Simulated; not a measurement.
# Ga3Sb: debugging inputs

This session on Ga3Sb sets out to alter the input in ways that users do by mistake, and trace each outcome to its cause.

Program: an electronic-structure code. Level of theory: DFT PBE, scalar-relativistic, plane waves, PAW. These are calculated values, not measurements.

3 further runs of the same task are left out: 2 that didn't finish, 1 set aside as unsound or not needed.

## 1. Starting point

The structure is tetragonal, space group I4/mmm (No. 139). The conventional cell has a = 4.318 Å, b = 4.318 Å, c = 9.521 Å, α = 90.00°, β = 90.00°, γ = 90.00°. Ga (site symmetry -4m2) has 8 Ga at 3.05 to 3.21 Å and 4 Sb at 3.21 Å as nearest neighbours. Ga (site symmetry 4/mmm) has 4 Sb at 3.05 Å and 8 Ga at 3.21 Å as nearest neighbours. Around Sb (site symmetry 4/mmm) lie 12 Ga at 3.05 to 3.21 Å.

Structure file:

```
CELL_PARAMETERS angstrom
-2.15880 2.15880 4.76048
2.15880 -2.15880 4.76048
2.15880 2.15880 -4.76048
ATOMIC_POSITIONS crystal
Ga 0.75000 0.25000 0.50000
Ga 0.25000 0.75000 0.50000
Ga 0.50000 0.50000 0.00000
Sb 0.00000 0.00000 0.00000
```

Source of the structure: the Materials Project (structure only). It is taken as it stands there.

## 2. The base run, which the others are set against

input.yaml reads:

```yaml
crystal:
  lattice:
    - [-2.158799, 2.158799, 4.760484]
    - [2.158799, -2.158799, 4.760484]
    - [2.158799, 2.158799, -4.760484]
  atoms:
    - { symbol: Ga, position: [0.75, 0.25, 0.5] }
    - { symbol: Ga, position: [0.25, 0.75, 0.5] }
    - { symbol: Ga, position: [0.5, 0.5, 0.0] }
    - { symbol: Sb, position: [0.0, 0.0, 0.0] }
basis:
  ecutwfc: 420
kpoints:
  mp_grid: { grid: [14, 14, 14] }
hamiltonian:
  xc: pbe
scf:
  occupations: { method: gaussian, width: 0.1 }
output:
  forces: true
  stress: true
  eigenvalues: true
  populations: true
  write_density: true
  write_potential: true
  elf: true
  volumetric_format: npy
```

Its results, from an earlier run: -4458.3093 eV/atom at zero smearing, pressure -0.46 GPa, largest force 0.000 eV/Å, no gap on the mesh, in 7 SCF cycles and 45 s.

Besides its fault, a trial may differ from the base in small things (no populations, a cap on cycles, a coarser mesh, a wider smearing) that keep it short.

## 3. Trial 1: an altered input

Changes to input.yaml since step 2:

```diff
@@ -11,3 +11,3 @@
 basis:
-  ecutwfc: 420
+  ecutwfc: 25
 kpoints:
@@ -18,2 +18,3 @@
   occupations: { method: gaussian, width: 0.1 }
+  max_iter: 90
 output:
@@ -22,6 +23 @@
   eigenvalues: true
-  populations: true
-  write_density: true
-  write_potential: true
-  elf: true
-  volumetric_format: npy
```

Launch:

```
> dft run input.yaml --threads 1 --pin off --max-ram 2560MiB --backend cpu --events-out ev --progress --plain --runs-dir out
```

The program printed:

```text
Error: inconsistent input (basis.ecutwfc, kpoints): the smallest per-k basis holds n_pw = 22 plane waves (k-point 226, counted from 0 among those solved) but the deck needs at least 28 band(s) per channel, and no run solves more bands than the smallest per-k basis has plane waves; raise basis.ecutwfc until the smallest per-k basis, which caps the automatic band count, holds at least 28 plane waves
```

Run time: 0.06 s. Hardware: 1 thread of Arm Neoverse V2, shared host; peak memory 0.072 GiB.

**Diagnosis.** The program refused the input before any cycle. The fault is a cutoff meant in rydberg typed as eV. A bare number is read in eV; 1 Ry is 13.606 eV. The cure is a cutoff in eV, here the recommended one.

## 4. Trial 2: an altered input

Changes to input.yaml since step 2:

```diff
@@ -15,3 +15,3 @@
 hamiltonian:
-  xc: pbe
+  xc: PW91x
 scf:
@@ -22,6 +22 @@
   eigenvalues: true
-  populations: true
-  write_density: true
-  write_potential: true
-  elf: true
-  volumetric_format: npy
```

Launch:

```
> dft run input.yaml --threads 1 --pin off --max-ram 2560MiB --backend cpu --events-out ev --progress --plain --runs-dir out
```

The program printed:

```text
Error: YAML parse error: error: line 16 column 7: hamiltonian.xc: unknown variant `PW91x`, expected one of `lda`, `lda-pw`, `pw92`, `pbe`, `pbesol`, `rpbe`, `revpbe`, `blyp`, `pbe0`, `revpbe0`, `b3lyp`, `b3lyp5`, `hse06`, `wpbeh`, `hiss`, `lc_wpbe`, `cam_b3lyp`, `hf`, `r2scan`, `r2scanh`, `r2scan0`, `r2scan50`
  --> <input>:16:7
   |
14 |   mp_grid: { grid: [14, 14, 14] }
15 | hamiltonian:
16 |   xc: PW91x
   |       ^ hamiltonian.xc: unknown variant `PW91x`, expected one of `lda`, `lda-pw`, `pw92`, `pbe`, `pbesol`, `rpbe`, `revpbe`, `blyp`, `pbe0`, `revpbe0`, `b3lyp`, `b3lyp5`, `hse06`, `wpbeh`, `hiss`, `lc_wpbe`, `cam_b3lyp`, `hf`, `r2scan`, `r2scanh`, `r2scan0`, `r2scan50`
17 | scf:
18 |   occupations: { method: gaussian, width: 0.1 }
   |
```

Run time: 0.02 s. Hardware: 1 thread of Arm Neoverse V2, shared host; peak memory 0.021 GiB.

Cause: The program refused the input before any cycle. The fault is a functional's name that the program doesn't know. The name isn't in the program's list. Remedy: a listed name.

## 5. Results

```
quantity                                                       value
 trial 1              a cutoff meant in rydberg typed as eV: refused
 trial 2  a functional's name that the program doesn't know: refused
```

**Reading.** Of the 2 altered inputs in this session: 2 refused.
